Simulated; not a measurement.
# C4H12F2N2Si: one molecule under many settings, part 2 of 2

Gaussian basis; the settings change from run to run.

## (8) MP2/6-31G

This run has atoms shaken by 0.03 Å, the search for lower states set to light.

The input, in.yaml:

```yaml
crystal:
  periodic: [false, false, false]
  atoms:
    - {symbol: C, position_ang: [-1.689727, -1.045580, 0.297413]}
    - {symbol: N, position_ang: [-1.234678, 0.255782, 0.652056]}
    - {symbol: C, position_ang: [-2.357806, 1.153075, 0.944273]}
    - {symbol: Si, position_ang: [0.335438, 0.577990, 0.832024]}
    - {symbol: F, position_ang: [0.973688, 0.113954, 2.183338]}
    - {symbol: F, position_ang: [0.436793, 2.205217, 0.960149]}
    - {symbol: N, position_ang: [1.336188, -0.122877, -0.443783]}
    - {symbol: C, position_ang: [2.711219, -0.552549, -0.159234]}
    - {symbol: C, position_ang: [0.869878, 0.042889, -1.770835]}
    - {symbol: H, position_ang: [-2.190130, -1.564836, 1.130395]}
    - {symbol: H, position_ang: [-2.375781, -1.046545, -0.561767]}
    - {symbol: H, position_ang: [-0.852512, -1.734400, 0.012284]}
    - {symbol: H, position_ang: [-2.874631, 0.770887, 1.783321]}
    - {symbol: H, position_ang: [-1.951574, 2.103180, 1.185660]}
    - {symbol: H, position_ang: [-3.028347, 1.198662, 0.066393]}
    - {symbol: H, position_ang: [2.823022, -1.619625, -0.611240]}
    - {symbol: H, position_ang: [2.895236, -0.618081, 0.788937]}
    - {symbol: H, position_ang: [3.428326, 0.041970, -0.700820]}
    - {symbol: H, position_ang: [0.999080, -1.034349, -2.282599]}
    - {symbol: H, position_ang: [-0.089646, 0.358819, -1.896084]}
    - {symbol: H, position_ang: [1.566098, 0.634644, -2.333915]}
basis:
  gaussian: {orbitals: 6-31G}
hamiltonian: {xc: {name: HF}}
correlation: {method: mp2}
scf: {lower_state_search: light}
output: {forces: true}
```

Command:

```sh
$ dft run in.yaml --threads 5 --pin off --events-out ev --progress --plain --max-ram 66560MiB --backend cpu
```

The program printed, shortened:

```text
Functional definition: HF
  name "HF"
  cite "Fock, Z. Phys. 61, 126 (1930) doi:10.1007/BF01340294"
  parent pbe
[...]
1446 factors; integrals over basis functions are off by at most 1.7e-4 eV
[...]
mean field -20545.81930222 eV, -755.0449328999 hartree, gradient 1.5e-6 eV, S^2 0.000000; 0 other end points of the search recorded, 0 dependent functions left out
13 core orbitals not correlated: weight in the atoms' cores, before any rotation towards them, 1.000 or more for the frozen orbitals, at most 0.000 for the correlated occupied ones
reference -20545.81930222 eV, -755.0449328999 hartree; 28, 28 occupied and 68, 68 virtual orbitals, 1446 factors
second order -23.68707889 eV of doubles, -0.00000000 eV of singles
[...]
Total energy: -20569.50638110 eV, -755.9154169933 hartree
Atom 0 at    -1.689727    -1.045580     0.297413 Å, force     0.117612    -2.876931    -0.603723 eV/Å
[...]
Atom 11 at    -0.852512    -1.734400     0.012284 Å, force    -0.282345     0.626034     0.111560 eV/Å
Atom 12 at    -2.874631     0.770887     1.783321 Å, force    -1.070231    -0.450233     1.211349 eV/Å
Atom 13 at    -1.951574     2.103180     1.185660 Å, force     0.129971     1.309087     0.115801 eV/Å
Atom 14 at    -3.028347     1.198662     0.066393 Å, force     0.100316     0.181496     0.229565 eV/Å
Atom 15 at     2.823022    -1.619625    -0.611240 Å, force    -0.004462     1.285821     0.657421 eV/Å
Atom 16 at     2.895236    -0.618081     0.788937 Å, force     1.062541    -0.081205     6.173755 eV/Å
Atom 17 at     3.428326     0.041970    -0.700820 Å, force     0.610849     0.715399    -0.125754 eV/Å
Atom 18 at     0.999080    -1.034349    -2.282599 Å, force    -0.707048     1.865438     0.532099 eV/Å
Atom 19 at    -0.089646     0.358819    -1.896084 Å, force    -3.042111     1.058176     0.035426 eV/Å
Atom 20 at     1.566098     0.634644    -2.333915 Å, force     0.364871     1.025877    -0.691491 eV/Å
Dipole moment:    -0.350928    -0.354614    -0.450090 e Å
```

Wall time 7 s (5 threads of AMD EPYC 7R13, shared host); peak memory 0.36 GiB.

Largest force 8.129 eV/Å, dipole 3.23 D.

## (9) B97M-V/def2-SVPD

This run has multiplicity 3, coordinates scaled by 1.25.

The input, in.yaml:

```yaml
crystal:
  periodic: [false, false, false]
  atoms:
    - {symbol: C, position_ang: [-2.115335, -1.372669, 0.360962]}
    - {symbol: N, position_ang: [-1.562034, 0.302577, 0.747422]}
    - {symbol: C, position_ang: [-2.910460, 1.426989, 1.173721]}
    - {symbol: Si, position_ang: [0.482929, 0.755437, 1.009682]}
    - {symbol: F, position_ang: [1.277201, 0.147132, 2.733410]}
    - {symbol: F, position_ang: [0.584132, 2.742588, 1.124258]}
    - {symbol: N, position_ang: [1.662868, -0.123756, -0.503779]}
    - {symbol: C, position_ang: [3.344585, -0.733431, -0.249833]}
    - {symbol: C, position_ang: [1.179764, -0.044702, -2.242265]}
    - {symbol: H, position_ang: [-2.760123, -1.951794, 1.425175]}
    - {symbol: H, position_ang: [-2.985999, -1.365235, -0.699255]}
    - {symbol: H, position_ang: [-1.053852, -2.162502, 0.029104]}
    - {symbol: H, position_ang: [-3.596824, 0.995667, 2.281365]}
    - {symbol: H, position_ang: [-2.432010, 2.676290, 1.427424]}
    - {symbol: H, position_ang: [-3.806574, 1.516871, 0.139233]}
    - {symbol: H, position_ang: [3.483580, -1.992945, -0.774755]}
    - {symbol: H, position_ang: [3.637642, -0.795087, 1.078462]}
    - {symbol: H, position_ang: [4.272268, 0.074744, -0.858343]}
    - {symbol: H, position_ang: [1.252748, -1.284813, -2.824449]}
    - {symbol: H, position_ang: [-0.103319, 0.402482, -2.362381]}
    - {symbol: H, position_ang: [1.992936, 0.799155, -2.956660]}
basis:
  gaussian: {orbitals: def2-SVPD}
magnetization: {spin_polarized: true, initial_magnetization: 2}
hamiltonian: {xc: {name: B97M-V}}
output: {forces: true}
```

Command:

```sh
$ dft run in.yaml --threads 5 --pin off --events-out ev --progress --plain --max-ram 66560MiB --backend cuda --devices 0, --max-vram 37GiB
```

The program printed, shortened:

```text
Functional definition: B97M-V
  name "B97M-V"
  cite "Mardirossian & Head-Gordon, J. Chem. Phys. 142, 074111 (2015) doi:10.1063/1.4907719"
  cite "Becke, J. Chem. Phys. 107, 8554 (1997) doi:10.1063/1.475007"
  cite "Vydrov & Van Voorhis, J. Chem. Phys. 133, 244103 (2010) doi:10.1063/1.3521275"
  # Of w^i u^j: cxij and so on, Table III.
[...]
  gx(w, u) = cx00 + cx01*u + cx02*u^2 + (cx10 + cx11*u)*w
  gss(w, u) = css00 + css02*u^2 + css10*w + (css32*w^3 + css42*w^4)*u^2
  gos(w, u) = cos00 + cos01*u + cos03*u^3 + cos10*w + cos32*w^3*u^2
[...]
      + integral(e_c_pw_mod_opposite_spin*gos(b97_w_opposite, b97_u_opposite)) + vv10(b, c)
2392 factors; their error is unknown
[...]
mean field -20601.87121967 eV, -757.1048028731 hartree, gradient 5.3e-6 eV, S^2 2.017646; 4 other end points of the search recorded, 0 dependent functions left out
[...]
Atom 11 at    -1.053852    -2.162502     0.029104 Å, force    -3.350324     2.880293     1.163898 eV/Å
Atom 12 at    -3.596824     0.995667     2.281365 Å, force     2.376447     1.212733    -3.609680 eV/Å
Atom 13 at    -2.432010     2.676290     1.427424 Å, force    -1.263123    -4.346403    -0.918389 eV/Å
Atom 14 at    -3.806574     1.516871     0.139233 Å, force     3.064415    -0.476797     3.254417 eV/Å
Atom 15 at     3.483580    -1.992945    -0.774755 Å, force    -0.697317     4.134128     1.622525 eV/Å
Atom 16 at     3.637642    -0.795087     1.078462 Å, force    -1.334562     0.347023    -4.407744 eV/Å
Atom 17 at     4.272268     0.074744    -0.858343 Å, force    -3.204352    -2.505252     1.898070 eV/Å
Atom 18 at     1.252748    -1.284813    -2.824449 Å, force    -0.136762     3.972644     2.114088 eV/Å
Atom 19 at    -0.103319     0.402482    -2.362381 Å, force     4.270151    -1.458711     0.714651 eV/Å
Atom 20 at     1.992936     0.799155    -2.956660 Å, force    -2.556346    -2.706100     2.552770 eV/Å
Dipole moment:    -0.471388    -0.724206    -0.965696 e Å
```

Run time: 31 s. Hardware: 1 × H100 (card shared with other runs) with 5 threads of AMD EPYC 7R13, shared host; peak host memory 1.4 GiB.

Largest force 4.618 eV/Å, dipole 6.22 D, ⟨S²⟩ 2.018.

## (10) RPBE/6-31G

Set apart from the defaults: finite nuclei, the search for lower states set to light.

The input, in.yaml:

```yaml
crystal:
  periodic: [false, false, false]
  atoms:
    - {symbol: C, position_ang: [-1.692268, -1.098136, 0.288769]}
    - {symbol: N, position_ang: [-1.249627, 0.242062, 0.597938]}
    - {symbol: C, position_ang: [-2.328368, 1.141591, 0.938977]}
    - {symbol: Si, position_ang: [0.386343, 0.604350, 0.807746]}
    - {symbol: F, position_ang: [1.021761, 0.117706, 2.186728]}
    - {symbol: F, position_ang: [0.467306, 2.194070, 0.899406]}
    - {symbol: N, position_ang: [1.330294, -0.099005, -0.403023]}
    - {symbol: C, position_ang: [2.675668, -0.586745, -0.199866]}
    - {symbol: C, position_ang: [0.943811, -0.035762, -1.793812]}
    - {symbol: H, position_ang: [-2.208099, -1.561435, 1.140140]}
    - {symbol: H, position_ang: [-2.388799, -1.092188, -0.559404]}
    - {symbol: H, position_ang: [-0.843081, -1.730002, 0.023283]}
    - {symbol: H, position_ang: [-2.877459, 0.796534, 1.825092]}
    - {symbol: H, position_ang: [-1.945608, 2.141032, 1.141939]}
    - {symbol: H, position_ang: [-3.045259, 1.213497, 0.111386]}
    - {symbol: H, position_ang: [2.786864, -1.594356, -0.619804]}
    - {symbol: H, position_ang: [2.910114, -0.636070, 0.862770]}
    - {symbol: H, position_ang: [3.417814, 0.059796, -0.686674]}
    - {symbol: H, position_ang: [1.002198, -1.027850, -2.259559]}
    - {symbol: H, position_ang: [-0.082655, 0.321985, -1.889905]}
    - {symbol: H, position_ang: [1.594349, 0.639324, -2.365328]}
basis:
  gaussian: {orbitals: 6-31G, nuclear_model: gaussian}
hamiltonian: {xc: {name: RPBE}}
scf: {lower_state_search: light}
```

Command:

```sh
$ dft run in.yaml --threads 5 --pin off --events-out ev --progress --plain --max-ram 66560MiB --backend cpu
```

The program printed:

```text
Functional definition: RPBE
  name "RPBE"
  cite "Hammer, Hansen & Nørskov, Phys. Rev. B 59, 7413 (1999) doi:10.1103/PhysRevB.59.7413"
  cite "Perdew, Burke & Ernzerhof, Phys. Rev. Lett. 77, 3865 (1996) doi:10.1103/PhysRevLett.77.3865"
  parameter kappa = 0.804
  parameter beta = 0.06672455060314922
  exchange = rpbe_x(kappa = kappa, mu = beta*pi^2/3)
  correlation = pbe_c(beta = beta)
1448 factors; integrals over basis functions are off by at most 1.8e-4 eV
mean field evaluation 1: about -20615.3317 eV, gradient 8.8e1 eV
mean field evaluation 2: about -20586.1589 eV, gradient 1.4e2 eV
mean field evaluation 4: about -20632.4294 eV, gradient 8.1e0 eV
mean field evaluation 8: about -20632.4986 eV, gradient 5.7e-1 eV
mean field evaluation 16: about -20632.4994 eV, gradient 4.7e-5 eV
mean field -20632.49935130 eV, -758.2303659500 hartree, gradient 5.3e-5 eV, S^2 0.000000; 0 other end points of the search recorded, 0 dependent functions left out
reference -20632.49938560 eV, -758.2303672104 hartree; 41, 41 occupied and 68, 68 virtual orbitals, 1448 factors
Total energy: -20632.49938560 eV, -758.2303672104 hartree
```

Run time: 2.1 s. Hardware: 5 threads of AMD EPYC 7R13, shared host.

## (11) The runs in one table

```tsv
level	charge	multiplicity	geometry	functions	energy (eV)	time
B3LYP/cc-pVDZ	0	1	scaled	190	-20622.221	5.5 s
HSE06/aug-cc-pVTZ	0	3	relaxed	694	-20621.730	77 s
RPBE/aug-cc-pVTZ	-1	2	relaxed	694	-20643.397	5.7 min
PBE0-DH/aug-cc-pVDZ	0	1	relaxed	319	-20622.735	13 s
wB97X/aug-cc-pVTZ	0	1	relaxed	694	-20642.384	48 s
RPA/cc-pVTZ-DK	0	1	shaken	442	-20636.071	15 s
MP2/6-31G	0	1	shaken	109	-20569.506	7 s
B97M-V/def2-SVPD	0	3	scaled	286	-20601.871	31 s
RPBE/6-31G	0	1	relaxed	109	-20632.499	2.1 s
```

## (12) What came out

The summary covers parts 1 to 2.

| quantity | value |
| --- | --- |
| runs | 9 |
| quickest | RPBE/6-31G, 2.1 s |
| slowest | RPBE/aug-cc-pVTZ, 5.7 min |
| spread of total energies, same state and geometry | 19.6 eV |

What this shows: RPBE/aug-cc-pVTZ took 167 times as long as RPBE/6-31G. The jobs differ in tasks and options as well as level. Total energies at one charge and spin differ by 20 eV between levels, so only differences within one level mean anything. At the PBE0-D4/def2-TZVP geometry and in the same state, the sound runs without point charges leave forces up to 0.43 eV/Å (wB97X/aug-cc-pVTZ), against 8.1 eV/Å where the atoms were moved.
